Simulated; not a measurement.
# W: structure types compared, part 3 of 4

Which of 2 starting structures gives the lowest energy for W? Each is relaxed alike.

DFT PBEsol, scalar-relativistic, plane waves, PAW. Earlier steps stand in the parts before.

### 7 Coarse relaxation (candidate B)

File input.yaml:

```yaml
crystal:
  lattice:
    - [5.06227038, 0.0, 0.0]
    - [0.0, 5.06227038, 0.0]
    - [0.0, 0.0, 5.06227038]
  atoms:
    - { symbol: W, position: [0.25, 0.0, 0.5] }
    - { symbol: W, position: [0.75, 0.0, 0.5] }
    - { symbol: W, position: [0.0, 0.5, 0.25] }
    - { symbol: W, position: [0.0, 0.5, 0.75] }
    - { symbol: W, position: [0.5, 0.75, 0.0] }
    - { symbol: W, position: [0.5, 0.25, 0.0] }
    - { symbol: W, position: [0.0, 0.0, 0.0] }
    - { symbol: W, position: [0.5, 0.5, 0.5] }
basis:
  ecutwfc: 420
kpoints:
  mp_grid: { grid: [4, 4, 4] }
hamiltonian:
  xc: pbesol
scf:
  occupations: { method: gaussian, width: 0.1 }
  lower_state_search: "off"
output:
  forces: true
  stress: true
  eigenvalues: true
relax:
  adjacent_minimum: "off"
  f_tol: 0.04
  max_steps: 70
  cell: { stress_tol: 0.4 }
```

What it wrote:

```text
Warning: RAYON_NUM_THREADS=1 ignored (pool sized by the plan → 1); use --threads N
Engine: dft, aarch64-unknown-linux-gnu
Pseudopotentials: kind: paw
Pseudopotential: W, paw, valence charge 14, recommended cutoff 420 eV (normal), W.paw
Functional definition: PBEsol
  exchange = pbesol_x
  correlation = pbesol_c
Crystal: 8 atoms, lattice volume = 129.729 Å³
Basis set: ecut = 420 eV, 2517 PW (Γ), exchange–correlation on 72×72×72 points (8 copies of the dense FFT grid, shifted against one another)
Bands: 68, of which v1, the nominal top of the filled ones, is band 56 counted from 1 (55 counted from 0)
Symmetry: 48 space group operations
Space group: Pm-3n (ITA 223), of the structure as read, at distance tolerance 5.1e-5 Å
k-points: 10 of 64
Non-local potential: W, projectors of the file, l = 0: 3, l = 1: 2, l = 2: 2, l = 3: 1
PAW form: soft (Blöchl's): semilocal exchange-correlation on the pseudo side does not see the compensation charge
PAW frozen core: W, regenerated for the run's functional, and the local potential with it (the file was generated under x = pbe(κ = 0.804, μ = 0.2195149727645171), c = pbe(β = 0.06672455060314922))
PAW one-centre angular grid: W, 590 points (default); XC on 64 Gauss nodes
Initial density: superposition of atomic densities (neutral atoms: chi_scale 0, normalization atom), corrected by the library's trained network
Initial wavefunctions: pseudopotential atomic-orbital guess
Functional: x = pbesol(κ = 0.804, μ = 0.12345679012345678), c = pbesol(β = 0.046)
SCF iter   1: F=—  HF=-82051.778183 eV  |F-HF|=—  |Δ(HF+E_count)|=         —  Δρ=3.63e-3  dr2=8.10e-3  ethr=1.77e-3  ⟨swp⟩=4.1  Hψ=2529  notcnv=0
preconditioner: auto → Kerker (q_TF=auto, 2.662 Å⁻¹)  [metal: Δε(μ)=0.048 eV  Ē_g=5.059 eV  σ=0.100 eV  W_gap=0.25  n_scr=32 (ndim 8)  ℏωp=22.6 eV  f_vac=0.000  D(μ)=2.52/eV (n_scr^D=18)]
SCF iter   2: F=—  HF=-82051.775905 eV  |F-HF|=—  |Δ(HF+E_count)|=   2.28e-3  Δρ=2.01e-3  dr2=2.28e-3  ethr=7.23e-6  ⟨swp⟩=2.1  Hψ=1346  notcnv=0
SCF iter   3: F=—  HF=-82051.775445 eV  |F-HF|=—  |Δ(HF+E_count)|=   4.60e-4  Δρ=3.28e-4  dr2=1.78e-4  ethr=2.03e-6  ⟨swp⟩=2.0  Hψ=860  notcnv=0
SCF iter   4: F=—  HF=-82051.775411 eV  |F-HF|=—  |Δ(HF+E_count)|=   3.43e-5  Δρ=8.37e-5  dr2=7.31e-6  ethr=1.59e-7  ⟨swp⟩=2.0  Hψ=869  notcnv=0
SCF iter   5: F=—  HF=-82051.775303 eV  |F-HF|=—  |Δ(HF+E_count)|=   1.07e-4  Δρ=2.13e-5  dr2=4.01e-7  ethr=6.52e-9  ⟨swp⟩=2.0  Hψ=865  notcnv=0
SCF iter   6: F=-82051.775303 eV  HF=-82051.775303 eV  |F-HF|=3.30e-9  |Δ(HF+E_count)|=   9.72e-8  Δρ=2.55e-6  dr2=8.48e-9  ethr=8.93e-11  ⟨swp⟩=8.6  Hψ=2427  notcnv=0
SCF 1 converged in 6 iterations: F = -82051.775303 eV  dr2 = 8.48e-9
relax step   1: F+E_penalty+E_count = -82051.77530335 eV  Δ(F+E_penalty+E_count) = +0.000e0 eV  max|allowed force component| = 2.053e-17 eV/Å  Δτ_max = 0.0000 Å  P = -5.818 GPa  Ω = 129.729 Å³  (6 SCF iters, dr2 threshold 1.00e-7 eV, accepted)
Crystal: 8 atoms, lattice volume = 119.520 Å³
Basis set: ecut = 420 eV, 2325 PW (Γ), exchange–correlation on 72×72×72 points (8 copies of the dense FFT grid, shifted against one another)
Initial density: handed on by an earlier stage of this run
Initial wavefunctions: those handed on with the density
iter 1 solved again at ethr=1.43e-5 eV; its pass at ethr=3.10e-3 eV (dr2=1.61e-2 eV) is discarded
SCF iter   1: F=—  HF=-82051.299227 eV  |F-HF|=—  |Δ(HF+E_count)|=         —  Δρ=3.69e-3  dr2=1.58e-2  ethr=1.43e-5  ⟨swp⟩=1.9  Hψ=3688  notcnv=0
preconditioner: auto → Kerker (q_TF=auto, 2.699 Å⁻¹)  [metal: Δε(μ)=0.096 eV  Ē_g=5.495 eV  σ=0.100 eV  W_gap=0.45  n_scr=32 (ndim 8)  ℏωp=23.5 eV  f_vac=0.000  D(μ)=1.59/eV (n_scr^D=6)]
SCF iter   2: F=—  HF=-82051.298571 eV  |F-HF|=—  |Δ(HF+E_count)|=   6.56e-4  Δρ=1.86e-3  dr2=1.87e-3  ethr=1.41e-5  ⟨swp⟩=2.0  Hψ=851  notcnv=0
SCF iter   3: F=—  HF=-82051.298892 eV  |F-HF|=—  |Δ(HF+E_count)|=   3.21e-4  Δρ=6.54e-4  dr2=2.88e-4  ethr=1.67e-6  ⟨swp⟩=2.2  Hψ=1208  notcnv=0
SCF iter   4: F=—  HF=-82051.298866 eV  |F-HF|=—  |Δ(HF+E_count)|=   2.62e-5  Δρ=9.61e-5  dr2=8.41e-6  ethr=2.57e-7  ⟨swp⟩=2.0  Hψ=864  notcnv=0
SCF iter   5: F=-82051.298864 eV  HF=-82051.298864 eV  |F-HF|=8.57e-8  |Δ(HF+E_count)|=   1.68e-6  Δρ=1.34e-5  dr2=1.67e-7  ethr=7.14e-10  ⟨swp⟩=7.6  Hψ=2883  notcnv=0
SCF 2 converged in 5 iterations: F = -82051.298864 eV  dr2 = 1.67e-7
relax step   2: F+E_penalty+E_count = -82051.29886395 eV  Δ(F+E_penalty+E_count) = +4.764e-1 eV  max|allowed force component| = 3.441e-17 eV/Å  Δτ_max = 0.0000 Å  P = +22.916 GPa  Ω = 119.520 Å³  energy of the carried Pulay correction = +4.013e-3 eV  (5 SCF iters, dr2 threshold 8.00e-7 eV, rejected (line search))
Crystal: 8 atoms, lattice volume = 127.524 Å³
iter 1 solved again at ethr=1.10e-5 eV; its pass at ethr=3.10e-3 eV (dr2=1.24e-2 eV) is discarded
SCF iter   1: F=—  HF=-82051.821365 eV  |F-HF|=—  |Δ(HF+E_count)|=         —  Δρ=2.99e-3  dr2=1.23e-2  ethr=1.10e-5  ⟨swp⟩=1.1  Hψ=3558  notcnv=0
preconditioner: auto → Kerker (q_TF=auto, 2.670 Å⁻¹)  [metal: Δε(μ)=0.131 eV  Ē_g=5.143 eV  σ=0.100 eV  W_gap=0.50  n_scr=32 (ndim 8)  ℏωp=22.8 eV  f_vac=0.000  D(μ)=2.39/eV (n_scr^D=18)]
SCF iter   2: F=—  HF=-82051.820741 eV  |F-HF|=—  |Δ(HF+E_count)|=   6.24e-4  Δρ=1.50e-3  dr2=1.33e-3  ethr=1.09e-5  ⟨swp⟩=2.0  Hψ=875  notcnv=0
SCF iter   3: F=—  HF=-82051.820943 eV  |F-HF|=—  |Δ(HF+E_count)|=   2.02e-4  Δρ=6.19e-4  dr2=2.78e-4  ethr=1.18e-6  ⟨swp⟩=2.5  Hψ=1246  notcnv=0
SCF iter   4: F=—  HF=-82051.820936 eV  |F-HF|=—  |Δ(HF+E_count)|=   7.75e-6  Δρ=8.32e-5  dr2=6.92e-6  ethr=2.48e-7  ⟨swp⟩=2.1  Hψ=931  notcnv=0
SCF iter   5: F=—  HF=-82051.820839 eV  |F-HF|=—  |Δ(HF+E_count)|=   9.65e-5  Δρ=1.17e-5  dr2=1.53e-7  ethr=6.18e-9  ⟨swp⟩=2.3  Hψ=1026  notcnv=0
SCF iter   6: F=—  HF=-82051.820839 eV  |F-HF|=—  |Δ(HF+E_count)|=   1.82e-8  Δρ=2.06e-6  dr2=6.65e-9  ethr=1.37e-10  ⟨swp⟩=2.1  Hψ=922  notcnv=0
SCF iter   7: F=-82051.820839 eV  HF=-82051.820839 eV  |F-HF|=8.73e-11  |Δ(HF+E_count)|=  7.86e-10  Δρ=3.00e-7  dr2=1.12e-10  ethr=4.57e-12  ⟨swp⟩=5.2  Hψ=2338  notcnv=0
SCF 3 converged in 7 iterations: F = -82051.820839 eV  dr2 = 1.12e-10
relax step   3: F+E_penalty+E_count = -82051.82083904 eV  Δ(F+E_penalty+E_count) = -4.554e-2 eV  max|allowed force component| = 2.949e-17 eV/Å  Δτ_max = 0.0000 Å  P = -0.597 GPa  Ω = 127.524 Å³  energy of the carried Pulay correction = +8.399e-4 eV  (7 SCF iters, accepted)
Crystal: 8 atoms, lattice volume = 127.276 Å³
iter 1 solved again at ethr=1.42e-8 eV; its pass at ethr=3.10e-3 eV (dr2=1.59e-5 eV) is discarded
SCF iter   1: F=—  HF=-82051.821471 eV  |F-HF|=—  |Δ(HF+E_count)|=         —  Δρ=8.82e-5  dr2=1.09e-5  ethr=1.42e-8  ⟨swp⟩=3.0  Hψ=3169  notcnv=0
preconditioner: auto → Kerker (q_TF=auto, 2.671 Å⁻¹)  [metal: Δε(μ)=0.130 eV  Ē_g=5.153 eV  σ=0.100 eV  W_gap=0.47  n_scr=32 (ndim 8)  ℏωp=22.8 eV  f_vac=0.000  D(μ)=2.23/eV (n_scr^D=18)]
SCF iter   2: F=—  HF=-82051.821381 eV  |F-HF|=—  |Δ(HF+E_count)|=   9.00e-5  Δρ=4.38e-5  dr2=1.07e-6  ethr=9.69e-9  ⟨swp⟩=2.0  Hψ=877  notcnv=0
SCF iter   3: F=-82051.821381 eV  HF=-82051.821381 eV  |F-HF|=4.35e-8  |Δ(HF+E_count)|=   1.78e-7  Δρ=1.88e-5  dr2=2.39e-7  ethr=7.14e-10  ⟨swp⟩=4.4  Hψ=2114  notcnv=0
SCF 4 converged in 3 iterations: F = -82051.821381 eV  dr2 = 2.39e-7
relax step   4: F+E_penalty+E_count = -82051.82138070 eV  Δ(F+E_penalty+E_count) = -5.417e-4 eV  max|allowed force component| = 3.130e-17 eV/Å  Δτ_max = 0.0000 Å  P = +0.019 GPa  Ω = 127.276 Å³  energy of the carried Pulay correction = +9.350e-4 eV  (3 SCF iters, dr2 threshold 8.00e-7 eV, accepted)
Initial wavefunctions: pseudopotential atomic-orbital guess (no wavefunctions were taken with the density)
iter 1 solved again at ethr=3.93e-9 eV; its pass at ethr=3.10e-3 eV (dr2=4.40e-6 eV) is discarded
SCF iter   1: F=—  HF=-82051.820645 eV  |F-HF|=—  |Δ(HF+E_count)|=         —  Δρ=3.87e-5  dr2=4.89e-7  ethr=3.93e-9  ⟨swp⟩=4.1  Hψ=4694  notcnv=0
preconditioner: auto → Kerker (q_TF=auto, 2.671 Å⁻¹)  [metal: Δε(μ)=0.130 eV  Ē_g=5.153 eV  σ=0.100 eV  W_gap=0.47  n_scr=32 (ndim 8)  ℏωp=22.8 eV  f_vac=0.000  D(μ)=2.24/eV (n_scr^D=18)]
SCF iter   2: F=—  HF=-82051.820556 eV  |F-HF|=—  |Δ(HF+E_count)|=   8.94e-5  Δρ=2.08e-5  dr2=1.46e-7  ethr=4.37e-10  ⟨swp⟩=1.5  Hψ=956  notcnv=0
SCF iter   3: F=—  HF=-82051.820556 eV  |F-HF|=—  |Δ(HF+E_count)|=   9.92e-9  Δρ=2.24e-6  dr2=1.01e-8  ethr=1.31e-10  ⟨swp⟩=2.7  Hψ=1236  notcnv=0
SCF iter   4: F=-82051.820556 eV  HF=-82051.820556 eV  |F-HF|=3.20e-10  |Δ(HF+E_count)|=   1.62e-9  Δρ=8.38e-7  dr2=7.21e-10  ethr=4.57e-12  ⟨swp⟩=6.0  Hψ=2260  notcnv=0
SCF 5 converged in 4 iterations: F = -82051.820556 eV  dr2 = 7.21e-10
relax step   5: F+E_penalty+E_count = -82051.82055592 eV  Δ(F+E_penalty+E_count) = +8.248e-4 eV  max|allowed force component| = 3.365e-17 eV/Å  Δτ_max = 0.0000 Å  P = +0.020 GPa  Ω = 127.276 Å³  stress off target by 1.95e-2 GPa  SCF on the basis re-selected at this cell (its energy is not comparable with the rows above)  (4 SCF iters)
basis re-selected at this cell: Δ(F+E_penalty+E_count) = +8.248e-4 eV, ΔP = +0.000 GPa vs the last step (what re-selecting the basis moved, of the pressure what is left beyond the Pulay correction that the steps carried, after the strain that the cell walked since its last selection, with what the two solves' SCF thresholds leave and, on support functions, any second-order correction that the steps lacked; it is no measure of the basis error at this ecutwfc). This SCF's stress stands 1.95e-2 GPa from its target on what of the cell is left free (relax.cell.stress_tol is 4.00e-1 GPa) and its largest allowed force component is 3.36e-17 eV/Å (relax.f_tol is 4.00e-2 eV/Å): within both
SCF converged after 4 iterations
Free energy (F): -82051.820556 eV
Harris-Foulkes:  -82051.820556 eV  (|F-HF|=3.20e-10)
Internal energy: -82051.809371 eV  (E = F + TS)
E sigma→0 (E₀):  -82051.814964 eV
Entropy (-TS):   -0.011185 eV (-1.398 meV/atom)
Fermi energy:    22.266563 eV
--- Per-component energies (eV) ---
  E_band       = -680.448930
  E_kinetic    = 3603.053336
  E_local      = -4890.079164  (includes V_loc(G=0)·N_el)
  E_nonlocal   = 25.530373
  E_hartree    = 1753.920110
  E_xc         = -2122.250275
  E_vxc        = -1909.698555  (∫ρ·V_xc dr)
  E_paw        = -67488.708121  (= ΣΔE_a)
  E_vpaw       = -1017.094394  (= ΣTr[D̂ρ^β])
  E_aug_tail   = -0.000536  (compensation charges beyond the density's cutoff)
  E_ewald      = -12935.049433
  E_core_change = 1.774337  (= ΣΔE_core)
  E_smearing   = -0.011185  (= −TS)
  E_closure    = 0.000000  (closes the sum)
  Σ components = -82051.820556   (vs F -82051.820556, Δ=0.00e0)
--- Forces (eV/Å), atoms counted from 1 ---
  atom   1  W      0.00000000    -0.00000000     0.00000000
  atom   2  W     -0.00000000     0.00000000    -0.00000000
  atom   3  W     -0.00000000     0.00000000     0.00000000
  atom   4  W      0.00000000    -0.00000000    -0.00000000
  atom   5  W      0.00000000    -0.00000000     0.00000000
  atom   6  W     -0.00000000     0.00000000    -0.00000000
  atom   7  W      0.00000000     0.00000000    -0.00000000
  atom   8  W      0.00000000     0.00000000     0.00000000
  max |Σ_I F_I| component: 1.73e-17 eV/Å
--- Stress (GPa, compression-positive) ---
        0.019521       0.000000       0.000000
        0.000000       0.019521       0.000000
        0.000000      -0.000000       0.019521
  P = ⅓ Tr σ = 0.0195 GPa (0.195 kbar)
--- Band table (eV; the first three rows and the last of 10) ---
  k-point 0: bands = ["-51.8129", "-51.7635", "-51.7635", "-51.6116", "-51.6116", "-51.6116", "-51.3129", "-51.3016", "-16.9901", "-16.9901", "-16.8387", "-16.4526", "-16.4526", "-16.4526", "-16.0940", "-16.0940", "-16.0940", "-15.8818", "-15.8818", "-15.8818", "-15.7732", "-15.7732", "-15.7732", "-15.4049", "-15.4049", "-15.4049", "-15.3847", "-15.3847", "-15.3847", "-15.0743", "-15.0743", "-15.0743", "12.7491", "16.2050", "16.2050", "17.2374", "17.6294", "17.6294", "17.6294", "18.2421", "18.6410", "18.6410", "18.6410", "19.2425", "19.2425", "19.2425", "19.3011", "19.9987", "19.9987", "20.0847", "20.0847", "20.0847", "20.6040", "20.6040", "21.6538", "21.6538", "21.6538", "23.7705", "23.7705", "23.7705", "23.8105", "23.8105", "23.8105", "23.9987", "23.9987", "25.1379", "25.1379", "26.1304"]
  k-point 1: bands = ["-51.8006", "-51.7679", "-51.7459", "-51.6364", "-51.6116", "-51.6116", "-51.3119", "-51.3039", "-16.9990", "-16.9391", "-16.6775", "-16.4356", "-16.4356", "-16.3261", "-16.1558", "-16.1558", "-16.0164", "-15.8660", "-15.8463", "-15.8463", "-15.7993", "-15.7993", "-15.7892", "-15.5403", "-15.4425", "-15.3856", "-15.3856", "-15.3606", "-15.3606", "-15.3463", "-15.0797", "-15.0797", "13.3309", "15.9480", "16.4694", "16.6892", "17.6305", "17.6305", "18.0818", "18.3216", "18.3216", "18.4334", "18.6963", "18.7370", "19.1156", "19.3930", "19.3930", "19.4047", "20.4260", "20.4260", "20.4856", "20.6249", "20.8680", "20.9023", "21.5300", "21.5300", "22.2149", "22.2652", "23.3663", "23.3663", "23.7017", "24.1093", "24.4458", "24.4458", "24.6205", "24.7520", "25.8768", "25.9200"]
  k-point 2: bands = ["-51.7810", "-51.7810", "-51.6941", "-51.6941", "-51.6116", "-51.6116", "-51.3086", "-51.3086", "-16.9823", "-16.9823", "-16.4198", "-16.4198", "-16.1936", "-16.1936", "-16.0931", "-16.0931", "-16.0348", "-16.0348", "-15.8815", "-15.8815", "-15.8277", "-15.8277", "-15.7751", "-15.7751", "-15.5622", "-15.5622", "-15.3671", "-15.3671", "-15.3375", "-15.3375", "-15.0857", "-15.0857", "14.7685", "14.7685", "16.3839", "16.3839", "17.5625", "17.5625", "18.1069", "18.1069", "18.3170", "18.3170", "18.8563", "18.8563", "19.5410", "19.5410", "19.6923", "19.6923", "20.5598", "20.5598", "20.8998", "20.8998", "20.9966", "20.9966", "21.1785", "21.1785", "22.6752", "22.6752", "22.9219", "22.9219", "23.3053", "23.3053", "24.1952", "24.1952", "25.0617", "25.0617", "25.5089", "25.5089"]
  k-point 9: bands = ["-51.6945", "-51.6945", "-51.6945", "-51.6945", "-51.6945", "-51.6945", "-51.3131", "-51.3131", "-16.2655", "-16.2655", "-16.2655", "-16.2655", "-16.2655", "-16.2655", "-16.1569", "-16.1569", "-15.8863", "-15.8863", "-15.8863", "-15.8863", "-15.8863", "-15.8863", "-15.8363", "-15.8363", "-15.8363", "-15.8363", "-15.4598", "-15.4598", "-15.4598", "-15.4598", "-15.4598", "-15.4598", "16.9641", "16.9641", "16.9641", "16.9641", "16.9641", "16.9641", "17.5504", "17.5504", "18.7750", "18.7750", "18.7750", "18.7750", "19.6547", "19.6547", "19.6547", "19.6547", "19.6547", "19.6547", "20.7337", "20.7337", "20.7337", "20.7337", "20.7337", "20.7337", "23.4724", "23.4724", "23.4724", "23.4724", "23.4724", "23.4724", "25.2142", "25.2142", "25.2142", "25.2142", "25.2142", "25.2142"]
--- Relaxed structure (4 steps of the walk, 3 accepted, 1 SCFs on fresh bases) ---
  F+E_penalty+E_count = -82051.82055592 eV   max|allowed force component| = 3.365e-17 eV/Å   (the final SCF, on the basis selected at the relaxed cell)
  cell:  # Å, volume = 127.2763 Å³
    - [5.0301677092121455, 1.4444474582904265e-34, -1.283953296258157e-34]
    - [1.4444474582904265e-34, 5.0301677092121455, 0.0]
    - [3.851859888774472e-34, 0.0, 5.0301677092121455]
  atoms:
    - { symbol: W, position: [0.25, 7.381084828214526e-36, 0.5] }
    - { symbol: W, position: [0.75, -9.659809003367998e-36, 0.5] }
    - { symbol: W, position: [3.826770489795788e-36, 0.5, 0.25] }
    - { symbol: W, position: [-9.288277887853736e-37, 0.5, 0.75] }
    - { symbol: W, position: [0.5, 0.75, 1.489220554685898e-36] }
    - { symbol: W, position: [0.5, 0.25, -9.597887150782287e-38] }
    - { symbol: W, position: [3.3313956691102465e-36, 7.430622310283081e-37, -2.941287997820385e-37] }
    - { symbol: W, position: [0.5, 0.5, 0.5] }
```

Run time: 27 s. Hardware: 1 thread of an Arm CPU, shared host; peak memory 0.4 GiB.

Step by step:

| step | energy from step 1 (eV/cell) | largest force component (eV/Å) | pressure (GPa) | volume (Å³) |
| --- | --- | --- | --- | --- |
| 1 | 0.0000 | 0.0000 | -5.82 | 129.73 |
| 2 | 0.4764 | 0.0000 | 22.92 | 119.52 |
| 3 | -0.0455 | 0.0000 | -0.60 | 127.52 |
| 4 | -0.0461 | 0.0000 | 0.02 | 127.28 |
| 5 | -0.0453 | 0.0000 | 0.02 | 127.28 |

Step 1 is the start. Step 5 repeats the geometry before it on a plane-wave basis chosen anew for that cell, so its energy need not be comparable with the rows above. The walk judges its steps with a correction for the finite basis (Pulay term) that this column leaves out, so accepted steps can climb here and lower ones be refused.

|  | before | after | change |
| --- | --- | --- | --- |
| a (Å) | 5.062 | 5.030 | -0.6 % |
| b (Å) | 5.062 | 5.030 | -0.6 % |
| c (Å) | 5.062 | 5.030 | -0.6 % |
| volume (Å³/atom) | 16.22 | 15.91 | -1.9 % |
| shortest distance (Å) | 2.531 | 2.515 | -0.6 % |
| space group (0.01 Å) | Pm-3n | Pm-3n | same |

The run keeps the 48 symmetry operations of the start, so it could not have lowered the symmetry.

(Continued in part 4 of 4.)
